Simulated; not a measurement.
# TiSi: energy and stress against strain

Aim: for TiSi, see how energy and stress answer to the strain pattern (0, 0, 0, 0, 1, 0).

Program: an electronic-structure code. Level of theory: DFT PBE, scalar-relativistic, plane waves, PAW. These are calculated values, not measurements.

## 1. The system as given

Symmetry: Amm2, No. 38, orthorhombic system. Conventional cell: a = 3.799 Å, b = 3.613 Å, c = 4.279 Å, α = 90.00°, β = 90.00°, γ = 90.00°. Ti (site symmetry mm2) is surrounded by 8 Si at 2.62 to 2.90 Å and 4 Ti at 2.80 Å. Si (site symmetry mm2) is surrounded by 8 Ti at 2.62 to 2.90 Å.

Structure file:

```xyz
2
Lattice="3.7989 0.0000 0.0000 0.0000 1.8067 2.1395 0.0000 -1.8067 2.1395" Properties=species:S:1:pos:R:3 pbc="T T T"
Ti    0.0000    0.0000    0.1919
Si    1.8995    0.0000    2.3819
```

Source of the structure: the Materials Project (structure only). Such an entry need not be the stable form.

## 2. A first look on a coarse mesh

Contents of input.yaml:

```yaml
crystal:
  lattice:
    - [3.798949, 0.0, 0.0]
    - [0.0, 1.806697, 2.139481]
    - [0.0, -1.806697, 2.139481]
  atoms:
    - { symbol: Ti, position: [0.0, 0.044836, 0.044836] }
    - { symbol: Si, position: [0.5, 0.556664, 0.556664] }
basis:
  ecutwfc: 420
kpoints:
  mp_grid: { grid: [6, 6, 6] }
hamiltonian:
  xc: pbe
scf:
  occupations: { method: gaussian, width: 0.1 }
output:
  forces: true
  stress: true
  eigenvalues: true
```

The log of the run, shortened:

```text
Warning: RAYON_NUM_THREADS=1 ignored (pool sized by the plan → 1); use --threads N
[...]
Pseudopotentials: kind: paw
Pseudopotential: Ti, paw, valence charge 12, recommended cutoff 420 eV (normal), Ti.paw
Pseudopotential: Si, paw, valence charge 4, recommended cutoff 420 eV (normal), Si.paw
Functional definition: PBE
[...]
Crystal: 2 atoms, lattice volume = 29.369 Å³
Basis set: ecut = 420 eV, 573 PW (Γ), exchange–correlation on 54×40×40 points (8 copies of the dense FFT grid, shifted against one another)
Bands: 12, of which v1, the nominal top of the filled ones, is band 8 counted from 1 (7 counted from 0)
Symmetry: 4 space group operations
Space group: Amm2 (ITA 38), of the structure as read, at distance tolerance 3.1e-5 Å
k-points: 52 of 216 (time reversal used)
[...]
SCF iter   1: F=—  HF=-3136.532077 eV  |F-HF|=—  |Δ(HF+E_count)|=         —  Δρ=3.81e-3  dr2=2.81e-3  ethr=1.77e-3  ⟨swp⟩=5.0  Hψ=3351  notcnv=0
[...]
SCF iter   6: F=-3136.531410 eV  HF=-3136.531410 eV  |F-HF|=5.81e-9  |Δ(HF+E_count)|=   3.09e-8  Δρ=4.20e-6  dr2=8.15e-9  ethr=6.25e-10  ⟨swp⟩=4.0  Hψ=1821  notcnv=0
[...]
SCF converged after 6 iterations
Free energy (F): -3136.531410 eV
[...]
E sigma→0 (E₀):  -3136.527813 eV
Entropy (-TS):   -0.007193 eV (-3.596 meV/atom)
Fermi energy:    13.195122 eV
[...]
--- Forces (eV/Å), atoms counted from 1 ---
  atom   1  Ti    -0.00000000     0.00000000     0.04510730
  atom   2  Si     0.00000000     0.00000000    -0.04510703
[...]
--- Stress (GPa, compression-positive) ---
       -0.163346      -0.000000      -0.000000
       -0.000000       0.296941       0.000000
       -0.000000       0.000000      -0.058776
  P = ⅓ Tr σ = 0.0249 GPa (0.249 kbar)
--- Band table (eV; the first three rows and the last of 52) ---
  k-point 0: bands = ["-43.3730", "-19.7855", "-19.3892", "-19.2795", "1.6131", "10.9360", "11.6752", "12.2241", "14.9292", "15.6615", "16.1265", "18.4096"]
[...]
```

Run time: 1.1 s. Hardware: 1 thread of an x86-64 CPU, shared host; peak memory 0.36 GiB.

No relaxation comes first: the listed cell is the starting point.

## 3. The undisturbed cell

Edit input.yaml of step 2 so:

```diff
@@ -11,3 +11,3 @@
 kpoints:
-  mp_grid: { grid: [6, 6, 6] }
+  mp_grid: { grid: [12, 18, 18] }
 hamiltonian:
@@ -15,3 +15,3 @@
 scf:
-  occupations: { method: gaussian, width: 0.1 }
+  occupations: { method: gaussian, width: 0.15 }
 output:
```

The log of the run, shortened:

```text
Warning: RAYON_NUM_THREADS=1 ignored (pool sized by the plan → 1); use --threads N
[...]
[... 4 set-up lines as earlier in the session ...]
[...]
Crystal: 2 atoms, lattice volume = 29.369 Å³
Basis set: ecut = 420 eV, 573 PW (Γ), exchange–correlation on 54×40×40 points (8 copies of the dense FFT grid, shifted against one another)
Bands: 12, of which v1, the nominal top of the filled ones, is band 8 counted from 1 (7 counted from 0)
[... 2 set-up lines as earlier in the session ...]
k-points: 637 of 3888 (time reversal used)
[...]
SCF iter   1: F=—  HF=-3136.545079 eV  |F-HF|=—  |Δ(HF+E_count)|=         —  Δρ=4.20e-3  dr2=4.11e-3  ethr=1.77e-3  ⟨swp⟩=5.0  Hψ=40640  notcnv=0
[...]
SCF iter   6: F=-3136.544078 eV  HF=-3136.544078 eV  |F-HF|=4.62e-10  |Δ(HF+E_count)|=  5.13e-10  Δρ=2.54e-6  dr2=9.70e-10  ethr=3.62e-10  ⟨swp⟩=2.0  Hψ=27918  notcnv=0
[...]
SCF converged after 6 iterations
Free energy (F): -3136.544078 eV
[...]
E sigma→0 (E₀):  -3136.537684 eV
Entropy (-TS):   -0.012790 eV (-6.395 meV/atom)
Fermi energy:    13.277759 eV
[...]
--- Forces (eV/Å), atoms counted from 1 ---
  atom   1  Ti    -0.00000000     0.00000000     0.03958688
  atom   2  Si     0.00000000    -0.00000000    -0.03958662
[...]
--- Stress (GPa, compression-positive) ---
        0.438384      -0.000000      -0.000000
       -0.000000       0.460207       0.000000
       -0.000000       0.000000      -1.100664
  P = ⅓ Tr σ = -0.0674 GPa (-0.674 kbar)
--- Band table (eV; the first three rows and the last of 637) ---
  k-point 0: bands = ["-43.3846", "-19.7992", "-19.3994", "-19.2898", "1.6192", "10.9276", "11.6770", "12.2149", "14.9210", "15.6499", "16.1172", "18.4184"]
[...]
```

Wall time 12 s (1 thread of an x86-64 CPU, shared host); peak memory 0.63 GiB.

Reference values: F = -3136.5441 eV; pressure -0.07 GPa; largest force 0.040 eV/Å; gap on the mesh none (metal).

## 4. The scan: energy and stress against strain

The cell is strained by ε times the Voigt pattern (0, 0, 0, 0, 1, 0) (xx, yy, zz, yz, xz, xy; engineering shear), with fractional coordinates fixed (clamped ions). The stress on the pattern is the sum of the stress components weighted by it, tension positive.

## 5. ε = -0.0200

Edit input.yaml of step 3 so:

```diff
@@ -2,5 +2,5 @@
   lattice:
-    - [3.798949, 0.0, 0.0]
-    - [0.0, 1.806697, 2.139481]
-    - [0.0, -1.806697, 2.139481]
+    - [3.798949, 0.0, -0.03798949]
+    - [-0.02139481, 1.806697, 2.139481]
+    - [-0.02139481, -1.806697, 2.139481]
   atoms:
```

The log of the run, shortened:

```text
Warning: RAYON_NUM_THREADS=1 ignored (pool sized by the plan → 1); use --threads N
[...]
[... 4 set-up lines as earlier in the session ...]
[...]
Crystal: 2 atoms, lattice volume = 29.366 Å³
Basis set: ecut = 420 eV, 573 PW (Γ), exchange–correlation on 54×40×40 points (8 copies of the dense FFT grid, shifted against one another)
Bands: 12, of which v1, the nominal top of the filled ones, is band 8 counted from 1 (7 counted from 0)
Symmetry: 2 space group operations
Space group: Cm (ITA 8), of the structure as read, at distance tolerance 3.1e-5 Å
k-points: 1037 of 3888 (time reversal used)
[...]
SCF iter   1: F=—  HF=-3136.545358 eV  |F-HF|=—  |Δ(HF+E_count)|=         —  Δρ=4.23e-3  dr2=4.07e-3  ethr=1.77e-3  ⟨swp⟩=5.0  Hψ=66158  notcnv=0
[...]
SCF iter   6: F=-3136.544371 eV  HF=-3136.544371 eV  |F-HF|=4.18e-10  |Δ(HF+E_count)|=  4.09e-11  Δρ=2.80e-6  dr2=2.04e-9  ethr=3.91e-10  ⟨swp⟩=2.1  Hψ=45225  notcnv=0
[...]
SCF converged after 6 iterations
Free energy (F): -3136.544371 eV
[...]
E sigma→0 (E₀):  -3136.538032 eV
Entropy (-TS):   -0.012677 eV (-6.339 meV/atom)
Fermi energy:    13.280659 eV
[...]
--- Forces (eV/Å), atoms counted from 1 ---
  atom   1  Ti     0.01427613    -0.00000000     0.04096620
  atom   2  Si    -0.01430011     0.00000000    -0.04096627
[...]
--- Stress (GPa, compression-positive) ---
        0.438134       0.000000      -0.144726
        0.000000       0.484824       0.000000
       -0.144726       0.000000      -0.994552
  P = ⅓ Tr σ = -0.0239 GPa (-0.239 kbar)
--- Band table (eV; the first three rows and the last of 1037) ---
  k-point 0: bands = ["-43.3832", "-19.7980", "-19.3985", "-19.2881", "1.6202", "10.9298", "11.6804", "12.2164", "14.9198", "15.6476", "16.1191", "18.4190"]
[...]
```

Wall time 20 s (1 thread of an x86-64 CPU, shared host); peak memory 0.8 GiB.

## 6. Point ε = 0.0150

Edit input.yaml of step 5 so:

```diff
@@ -2,5 +2,5 @@
   lattice:
-    - [3.798949, 0.0, -0.03798949]
-    - [-0.02139481, 1.806697, 2.139481]
-    - [-0.02139481, -1.806697, 2.139481]
+    - [3.798949, 0.0, 0.0284921175]
+    - [0.0160461075, 1.806697, 2.139481]
+    - [0.0160461075, -1.806697, 2.139481]
   atoms:
```

The log of the run, shortened:

```text
Warning: RAYON_NUM_THREADS=1 ignored (pool sized by the plan → 1); use --threads N
[...]
[... 4 set-up lines as earlier in the session ...]
[...]
Crystal: 2 atoms, lattice volume = 29.367 Å³
Basis set: ecut = 420 eV, 573 PW (Γ), exchange–correlation on 54×40×40 points (8 copies of the dense FFT grid, shifted against one another)
Bands: 12, of which v1, the nominal top of the filled ones, is band 8 counted from 1 (7 counted from 0)
[... 2 set-up lines as earlier in the session ...]
k-points: 1037 of 3888 (time reversal used)
[...]
SCF iter   1: F=—  HF=-3136.545242 eV  |F-HF|=—  |Δ(HF+E_count)|=         —  Δρ=4.21e-3  dr2=4.07e-3  ethr=1.77e-3  ⟨swp⟩=5.0  Hψ=66148  notcnv=0
[...]
SCF iter   6: F=-3136.544249 eV  HF=-3136.544249 eV  |F-HF|=2.85e-10  |Δ(HF+E_count)|=  6.32e-10  Δρ=2.79e-6  dr2=1.90e-9  ethr=3.93e-10  ⟨swp⟩=2.0  Hψ=45626  notcnv=0
[...]
SCF converged after 6 iterations
Free energy (F): -3136.544249 eV
[...]
E sigma→0 (E₀):  -3136.537887 eV
Entropy (-TS):   -0.012724 eV (-6.362 meV/atom)
Fermi energy:    13.279402 eV
[...]
--- Forces (eV/Å), atoms counted from 1 ---
  atom   1  Ti    -0.01067524     0.00000000     0.04036675
  atom   2  Si     0.01069737     0.00000000    -0.04036676
[...]
--- Stress (GPa, compression-positive) ---
        0.438088      -0.000000       0.116331
       -0.000000       0.474083       0.000000
        0.116330       0.000000      -1.040682
  P = ⅓ Tr σ = -0.0428 GPa (-0.428 kbar)
--- Band table (eV; the first three rows and the last of 1037) ---
  k-point 0: bands = ["-43.3838", "-19.7985", "-19.3989", "-19.2889", "1.6198", "10.9288", "11.6789", "12.2157", "14.9203", "15.6486", "16.1182", "18.4187"]
[...]
```

It took 20 s on 1 thread of an x86-64 CPU, shared host; peak memory 0.79 GiB.

## 7. At ε = -0.0100

Edit input.yaml of step 6 so:

```diff
@@ -2,5 +2,5 @@
   lattice:
-    - [3.798949, 0.0, 0.0284921175]
-    - [0.0160461075, 1.806697, 2.139481]
-    - [0.0160461075, -1.806697, 2.139481]
+    - [3.798949, 0.0, -0.018994745]
+    - [-0.010697405, 1.806697, 2.139481]
+    - [-0.010697405, -1.806697, 2.139481]
   atoms:
```

The log of the run, shortened:

```text
Warning: RAYON_NUM_THREADS=1 ignored (pool sized by the plan → 1); use --threads N
[...]
[... 4 set-up lines as earlier in the session ...]
[...]
Crystal: 2 atoms, lattice volume = 29.368 Å³
Basis set: ecut = 420 eV, 573 PW (Γ), exchange–correlation on 54×40×40 points (8 copies of the dense FFT grid, shifted against one another)
Bands: 12, of which v1, the nominal top of the filled ones, is band 8 counted from 1 (7 counted from 0)
[... 2 set-up lines as earlier in the session ...]
k-points: 1037 of 3888 (time reversal used)
[...]
SCF iter   1: F=—  HF=-3136.545143 eV  |F-HF|=—  |Δ(HF+E_count)|=         —  Δρ=4.21e-3  dr2=4.09e-3  ethr=1.77e-3  ⟨swp⟩=5.0  Hψ=66084  notcnv=0
[...]
SCF iter   6: F=-3136.544156 eV  HF=-3136.544156 eV  |F-HF|=2.21e-10  |Δ(HF+E_count)|=  9.19e-11  Δρ=2.62e-6  dr2=1.27e-9  ethr=3.75e-10  ⟨swp⟩=2.0  Hψ=45605  notcnv=0
[...]
SCF converged after 6 iterations
Free energy (F): -3136.544156 eV
[...]
E sigma→0 (E₀):  -3136.537776 eV
Entropy (-TS):   -0.012760 eV (-6.380 meV/atom)
Fermi energy:    13.278493 eV
[...]
--- Forces (eV/Å), atoms counted from 1 ---
  atom   1  Ti     0.00711170     0.00000000     0.03993481
  atom   2  Si    -0.00712352     0.00000000    -0.03993463
[...]
--- Stress (GPa, compression-positive) ---
        0.438209       0.000000      -0.081316
        0.000000       0.466385       0.000000
       -0.081316       0.000000      -1.073886
  P = ⅓ Tr σ = -0.0564 GPa (-0.564 kbar)
--- Band table (eV; the first three rows and the last of 1037) ---
  k-point 0: bands = ["-43.3843", "-19.7989", "-19.3992", "-19.2894", "1.6195", "10.9281", "11.6778", "12.2153", "14.9207", "15.6493", "16.1177", "18.4186"]
[...]
```

Wall time 20 s (1 thread of an x86-64 CPU, shared host); peak memory 0.8 GiB.

## 8. ε = 0.0050

Edit input.yaml of step 7 so:

```diff
@@ -2,5 +2,5 @@
   lattice:
-    - [3.798949, 0.0, -0.018994745]
-    - [-0.010697405, 1.806697, 2.139481]
-    - [-0.010697405, -1.806697, 2.139481]
+    - [3.798949, 0.0, 0.0094973725]
+    - [0.0053487025, 1.806697, 2.139481]
+    - [0.0053487025, -1.806697, 2.139481]
   atoms:
```

The log of the run, shortened:

```text
Warning: RAYON_NUM_THREADS=1 ignored (pool sized by the plan → 1); use --threads N
[...]
[... 4 set-up lines as earlier in the session ...]
[...]
Crystal: 2 atoms, lattice volume = 29.369 Å³
Basis set: ecut = 420 eV, 573 PW (Γ), exchange–correlation on 54×40×40 points (8 copies of the dense FFT grid, shifted against one another)
Bands: 12, of which v1, the nominal top of the filled ones, is band 8 counted from 1 (7 counted from 0)
[... 2 set-up lines as earlier in the session ...]
k-points: 1037 of 3888 (time reversal used)
[...]
SCF iter   1: F=—  HF=-3136.545083 eV  |F-HF|=—  |Δ(HF+E_count)|=         —  Δρ=4.20e-3  dr2=4.09e-3  ethr=1.77e-3  ⟨swp⟩=5.0  Hψ=66091  notcnv=0
[...]
SCF iter   6: F=-3136.544098 eV  HF=-3136.544098 eV  |F-HF|=2.93e-10  |Δ(HF+E_count)|=  5.92e-10  Δρ=2.62e-6  dr2=1.20e-9  ethr=3.83e-10  ⟨swp⟩=2.0  Hψ=45709  notcnv=0
[...]
SCF converged after 6 iterations
Free energy (F): -3136.544098 eV
[...]
E sigma→0 (E₀):  -3136.537707 eV
Entropy (-TS):   -0.012782 eV (-6.391 meV/atom)
Fermi energy:    13.277944 eV
[...]
--- Forces (eV/Å), atoms counted from 1 ---
  atom   1  Ti    -0.00354526     0.00000000     0.03967409
  atom   2  Si     0.00355375     0.00000000    -0.03967387
[...]
--- Stress (GPa, compression-positive) ---
        0.438319       0.000000       0.041814
        0.000000       0.461741       0.000000
        0.041814       0.000000      -1.093935
  P = ⅓ Tr σ = -0.0646 GPa (-0.646 kbar)
--- Band table (eV; the first three rows and the last of 1037) ---
  k-point 0: bands = ["-43.3845", "-19.7991", "-19.3994", "-19.2897", "1.6193", "10.9277", "11.6772", "12.2150", "14.9209", "15.6497", "16.1173", "18.4185"]
[...]
```

Wall time 20 s (1 thread of an x86-64 CPU, shared host); peak memory 0.8 GiB.

## 9. Results of the scan

All points in order; energies are free energies above the reference cell:

| ε | ΔE (meV/atom) | stress on the pattern (GPa) | pressure (GPa) |
| --- | --- | --- | --- |
| -0.0200 | -0.1 | 0.14 | 0.0 |
| -0.0100 | 0.0 | 0.08 | -0.1 |
| 0.0000 | 0.0 | 0.00 | -0.1 |
| 0.0050 | 0.0 | -0.04 | -0.1 |
| 0.0150 | -0.1 | -0.12 | 0.0 |

## 10. What came out

| quantity | value |
| --- | --- |
| slope of the stress at ε = 0, from the points at -0.0100, 0 and 0.0050 | -8 GPa |

The slope of the stress at zero strain, -8 GPa, estimates C55 with clamped ions in this Cartesian frame; a negative value means that the cell is unstable against this strain. 
